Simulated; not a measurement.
# GaLi− (doublet): wave-function methods side by side at distance Ga1–Li2 = 3.837 Å, aug-cc-pVDZ, part 2 of 2

Gaussian basis; aug-cc-pVDZ, core rule «outside noble gas», up to 15 orbitals frozen. The steps go on from the part before.

## 8. CCSDT(Q) on UHF

in.yaml

```yaml
crystal:
  periodic: [false, false, false]
  atoms:
    - {symbol: Ga, position_ang: [0.000000, 0.000000, 0.000000]}
    - {symbol: Li, position_ang: [0.000000, 0.000000, 3.837000]}
basis:
  gaussian: {orbitals: aug-cc-pVDZ}
total_charge: -1
magnetization: {spin_polarized: true, initial_magnetization: 1}
correlation: {method: ccsdt_q, electrons: outside_noble_gas}
```

On the command line:

```bash
$ dft run in.yaml --threads 1 --pin off --events-out ev --progress --plain --max-ram 2393MiB
```

Output (excerpt; [...] marks lines left out):

```text
Functional definition: HF
  name "HF"
  cite "Fock, Z. Phys. 61, 126 (1930) doi:10.1007/BF01340294"
  parent pbe
[...]
1025 factors; integrals over basis functions are off by at most 1.4e-7 eV
[...]
mean field -52535.64055353 eV, -1930.6491804061 hartree, gradient 4.4e-6 eV, S^2 1.634405; 42 other end points of the search recorded, 0 dependent functions left out
determinant -52535.64055353 eV, -1930.6491804061 hartree, with singles and doubles -52537.33995024 eV, -1930.7116320832 hartree
determinant -52535.45518443 eV, -1930.6423682174 hartree, with singles and doubles -52537.20444035 eV, -1930.7066521867 hartree
determinant -52535.29892146 eV, -1930.6366256590 hartree, with singles and doubles -52536.86330726 eV, -1930.6941157769 hartree
determinant -52535.18195756 eV, -1930.6323273152 hartree, with singles and doubles -52536.81727758 eV, -1930.6924242175 hartree
[...]
determinant -52534.84542094 eV, -1930.6199598224 hartree, with singles and doubles -52536.91742026 eV, -1930.6961043931 hartree
determinant -52535.12019588 eV, -1930.6300576152 hartree, with singles and doubles -52537.33431516 eV, -1930.7114249981 hartree
determinant -52535.12019588 eV, -1930.6300576152 hartree, with singles and doubles -52537.34287212 eV, -1930.7117394604 hartree
15 core orbitals not correlated: weight in the atoms' cores, before any rotation towards them, 1.000 or more for the frozen orbitals, at most 0.000 for the correlated occupied ones
reference -52535.64055353 eV, -1930.6491804061 hartree; 3, 2 occupied and 41, 42 virtual orbitals, 1025 factors
second order -1.15330580 eV of doubles, -0.00000000 eV of singles
cycle   1  -1.47187372 eV  change   -3.2e-1 eV  update   7.8e-2
[...]
cycle  49  -1.85655156 eV  change   -7.2e-8 eV  update   2.2e-7
perturbative correction -0.01020061 eV, -0.0003748657 hartree
Total energy: -52537.50730571 eV, -1930.7177822833 hartree
```

It took 1.7 min on 1 thread of Arm Neoverse V2, shared host; peak memory 0.26 GiB.

From the report: ⟨S²⟩ of the determinant 1.634 (pure doublet: 0.75); correlation -1.8668 eV; T1 0.129; largest double amplitude 0.21. The determinant is far from a pure spin state, so its energy mixes those of several spin states (harmless only where they are near-degenerate, as at dissociation).

## 9. CASSCF and MRCISD+Q, 3 electrons in 3 orbitals

in.yaml

```yaml
crystal:
  periodic: [false, false, false]
  atoms:
    - {symbol: Ga, position_ang: [0.000000, 0.000000, 0.000000]}
    - {symbol: Li, position_ang: [0.000000, 0.000000, 3.837000]}
basis:
  gaussian: {orbitals: aug-cc-pVDZ}
total_charge: -1
magnetization: {spin_polarized: false, initial_magnetization: 1}
correlation: {method: fic_mrcisd_q, electrons: outside_noble_gas, active_space: {window: {electrons: 3, orbitals: 3}}}
```

Launched as before.

Output (excerpt; [...] marks lines left out):

```text
Functional definition: HF
  name "HF"
  cite "Fock, Z. Phys. 61, 126 (1930) doi:10.1007/BF01340294"
  parent pbe
[...]
609 factors; integrals over basis functions are off by at most 4.9e-4 eV
[...]
mean field -52535.04853818 eV, -1930.6274242434 hartree, gradient 2.3e-6 eV, S^2 0.750000; 11 other end points of the search recorded, 0 dependent functions left out
reference -52535.04853818 eV, -1930.6274242434 hartree; 18, 17 occupied and 41, 42 virtual orbitals, 609 factors
state -52535.64445004 eV, -1930.6493236001 hartree
contracted CI cycle   1: correlation 0.00000000 eV, 0.0000000000 hartree, residual 6.19e0 eV
contracted CI cycle   2: correlation -1.60974380 eV, -0.0591569934 hartree, residual 1.14e0 eV
contracted CI cycle   3: correlation -1.68445587 eV, -0.0619026113 hartree, residual 4.11e-1 eV
[...]
contracted CI cycle  13: correlation -1.66832572 eV, -0.0613098395 hartree, residual 5.57e-3 eV
contracted CI cycle  14: correlation -1.66832779 eV, -0.0613099156 hartree, residual 3.39e-3 eV
contracted CI cycle  15: correlation -1.66832860 eV, -0.0613099452 hartree, residual 2.10e-3 eV
contracted CI cycle  16: correlation -1.66832892 eV, -0.0613099570 hartree, residual 1.37e-3 eV
contracted CI cycle  17: correlation -1.66832907 eV, -0.0613099624 hartree, residual 9.56e-4 eV
contracted CI cycle  18: correlation -1.66832914 eV, -0.0613099649 hartree, residual 6.47e-4 eV
contracted CI cycle  19: correlation -1.66832916 eV, -0.0613099660 hartree, residual 4.20e-4 eV
contracted CI cycle  20: correlation -1.66832918 eV, -0.0613099664 hartree, residual 2.56e-4 eV
state -52535.20654423 eV, -1930.6332308585 hartree; corrected -52537.10021634 eV, -1930.7028220251 hartree
state -52535.64445004 eV, -1930.6493236001 hartree; corrected -52537.50936124 eV, -1930.7178578226 hartree
Total energy: -52537.50936124 eV, -1930.7178578226 hartree
```

Run time: 11 s. Hardware: 1 thread of Arm Neoverse V2, shared host.

From the report: 5 determinants; active occupations 1.58, 1.00, 0.42.

## 10. CASSCF and NEVPT2, 3 electrons in 3 orbitals

Edit in.yaml of step 9 so:

```diff
@@ -9,2 +9,2 @@
 magnetization: {spin_polarized: false, initial_magnetization: 1}
-correlation: {method: fic_mrcisd_q, electrons: outside_noble_gas, active_space: {window: {electrons: 3, orbitals: 3}}}
+correlation: {method: sc_nevpt2, electrons: outside_noble_gas, active_space: {window: {electrons: 3, orbitals: 3}}}
```

Same command.

Output (excerpt; [...] marks lines left out):

```text
Functional definition: HF
  name "HF"
  cite "Fock, Z. Phys. 61, 126 (1930) doi:10.1007/BF01340294"
  parent pbe
[...]
609 factors; integrals over basis functions are off by at most 4.9e-4 eV
[...]
mean field -52535.04853818 eV, -1930.6274242434 hartree, gradient 2.3e-6 eV, S^2 0.750000; 11 other end points of the search recorded, 0 dependent functions left out
reference -52535.04853818 eV, -1930.6274242434 hartree; 18, 17 occupied and 41, 42 virtual orbitals, 609 factors
state -52535.64445004 eV, -1930.6493236001 hartree
state -52535.64445004 eV, -1930.6493236001 hartree; corrected -52536.89462258 eV, -1930.6952665938 hartree
state -52535.20654423 eV, -1930.6332308585 hartree
state -52535.20654423 eV, -1930.6332308585 hartree; corrected -52536.33392913 eV, -1930.6746614896 hartree
state -52535.64445004 eV, -1930.6493236001 hartree; corrected -52536.89462258 eV, -1930.6952665938 hartree
Total energy: -52536.89462258 eV, -1930.6952665938 hartree
```

It took 11 s on 1 thread of Arm Neoverse V2, shared host.

From the report: 5 determinants; active occupations 1.58, 1.00, 0.42.

## 11. Full CI

Edit in.yaml of step 10 so:

```diff
@@ -9,2 +9,2 @@
 magnetization: {spin_polarized: false, initial_magnetization: 1}
-correlation: {method: sc_nevpt2, electrons: outside_noble_gas, active_space: {window: {electrons: 3, orbitals: 3}}}
+correlation: {method: fci, electrons: outside_noble_gas}
```

Launched as before.

Output (excerpt; [...] marks lines left out):

```text
Functional definition: HF
  name "HF"
  cite "Fock, Z. Phys. 61, 126 (1930) doi:10.1007/BF01340294"
  parent pbe
[...]
1025 factors; integrals over basis functions are off by at most 1.4e-7 eV
[...]
mean field -52535.04853833 eV, -1930.6274242488 hartree, gradient 2.7e-6 eV, S^2 0.750000; 11 other end points of the search recorded, 0 dependent functions left out
[...]
determinant -52535.04853833 eV, -1930.6274242488 hartree, with singles and doubles -52537.35392967 eV, -1930.7121458177 hartree
determinant -52534.86960682 eV, -1930.6208486370 hartree, with singles and doubles -52536.97148963 eV, -1930.6980914054 hartree
determinant -52534.28203625 eV, -1930.5992558168 hartree, with singles and doubles -52536.39322175 eV, -1930.6768404528 hartree
determinant -52535.04853833 eV, -1930.6274242488 hartree, with singles and doubles -52537.34147408 eV, -1930.7116880833 hartree
determinant -52534.86960682 eV, -1930.6208486370 hartree, with singles and doubles -52536.97675067 eV, -1930.6982847452 hartree
unrestricted determinant -52535.64055349 eV, -1930.6491804048 hartree, S^2 1.6344
15 core orbitals not correlated: weight in the atoms' cores, before any rotation towards them, 1.000 or more for the frozen orbitals, at most 0.000 for the correlated occupied ones
reference -52535.04853833 eV, -1930.6274242488 hartree; 3, 2 occupied and 41, 42 virtual orbitals, 1025 factors
state -52537.50810891 eV, -1930.7178118005 hartree
Total energy: -52537.50810891 eV, -1930.7178118005 hartree
```

Run time: 3 min. Hardware: 1 thread of Arm Neoverse V2, shared host; peak memory 0.69 GiB.

From the report: 3,131,940 determinants, symmetry B1.

## 12. How many determinants matter

Natural occupations of the FCI state about the gap (report; correlated orbitals 1 to 10): 1.902, 1.638, 0.964, 0.269, 0.049, 0.040, 0.031, 0.027, 0.014, 0.013. The count of effectively unpaired electrons, Σ n²(2 − n)², is 1.63; a single determinant of this spin has 1.

## 13. The ladder

The yardstick is full CI for this spin, exact in this basis with these frozen cores. Rows without a time come out of other runs: HF, MP2 and CCSD of CCSD(T), CCSDT of CCSDT(Q), CASSCF and MRCISD of the multireference runs. The times of RCCSD(T), UCCSD(T) include forces.

Differences are taken before rounding.

```tsv
method	energy from the lowest ROHF (kcal/mol)	from FCI (kcal/mol)	time
ROHF	0.00	+56.72	
UHF	-13.65	+43.07	
RMP2	-36.93	+19.79	
UMP2	-40.25	+16.47	
CISD	-49.08	+7.63	4.5 s
RCCSD	-52.88	+3.84	
UCCSD	-53.22	+3.49	
RCCSD(T)	-55.50	+1.22	25 s
UCCSD(T)	-54.98	+1.74	44 s
BCCD(T)	-55.24	+1.47	23 s
RCCSDT	-56.48	+0.24	
UCCSDT	-56.47	+0.25	
RCCSDT(Q)	-56.68	+0.04	58 s
UCCSDT(Q)	-56.70	+0.02	1.7 min
CASSCF pair	-13.74	+42.98	
NEVPT2 pair	-42.57	+14.15	11 s
MRCISD pair	-52.87	+3.84	
MRCISD+Q pair	-56.75	-0.03	11 s
FCI	-56.72	0	3 min
```

Among the levels timed on like hardware and quicker than the yardstick, those that no quicker one beats, quickest first: CISD (4.5 s, +7.63 kcal/mol); MRCISD+Q pair (11 s, -0.03 kcal/mol); UCCSDT(Q) (1.7 min, +0.02 kcal/mol).

## 14. Summary of results

This closing draws on all 2 parts.

```
                         quantity                                                value
          FCI from the ROHF energy                                           -2.4596 eV
                    RMP2 from FCI                                      +19.79 kcal/mol
                    UMP2 from FCI                                      +16.47 kcal/mol
                   RCCSD from FCI                                       +3.84 kcal/mol
                RCCSD(T) from FCI                                       +1.22 kcal/mol
                UCCSD(T) from FCI                                       +1.74 kcal/mol
               RCCSDT(Q) from FCI                                       +0.04 kcal/mol
               UCCSDT(Q) from FCI                                       +0.02 kcal/mol
             NEVPT2 pair from FCI                                      +14.15 kcal/mol
           MRCISD+Q pair from FCI                                       -0.03 kcal/mol
levels within 1 kcal/mol (43 meV)  RCCSDT, UCCSDT, RCCSDT(Q), UCCSDT(Q), MRCISD+Q pair
                    T1 diagnostic                                                0.092
   effectively unpaired electrons                                                 1.63
```

**Reading.** RCCSD(T) misses by +1.22 kcal/mol, 2.1 % of the correlation energy. CCSD(T) misses by +1.22 kcal/mol on the restricted determinant and by +1.74 kcal/mol on the unrestricted one; the two need not hold the same state or core. The occupations show some static correlation. Of the multireference levels listed MRCISD+Q pair comes nearest in total energy (-0.03 kcal/mol), which doesn't show that its space is the better one. These misses are within one basis, not against nature; the frozen cores of restricted and unrestricted runs differ, which can shift their rows.

Levels on UHF freeze UHF's core orbitals, full CI those of ROHF, so the U rows can settle a little off it for that reason alone.


For cost: UCCSDT(Q) gets within 0.02 kcal/mol in 1.7 min, where FCI took 3 min; the quickest level in the cost chart, CISD, takes 4.5 s and misses by 7.63 kcal/mol.
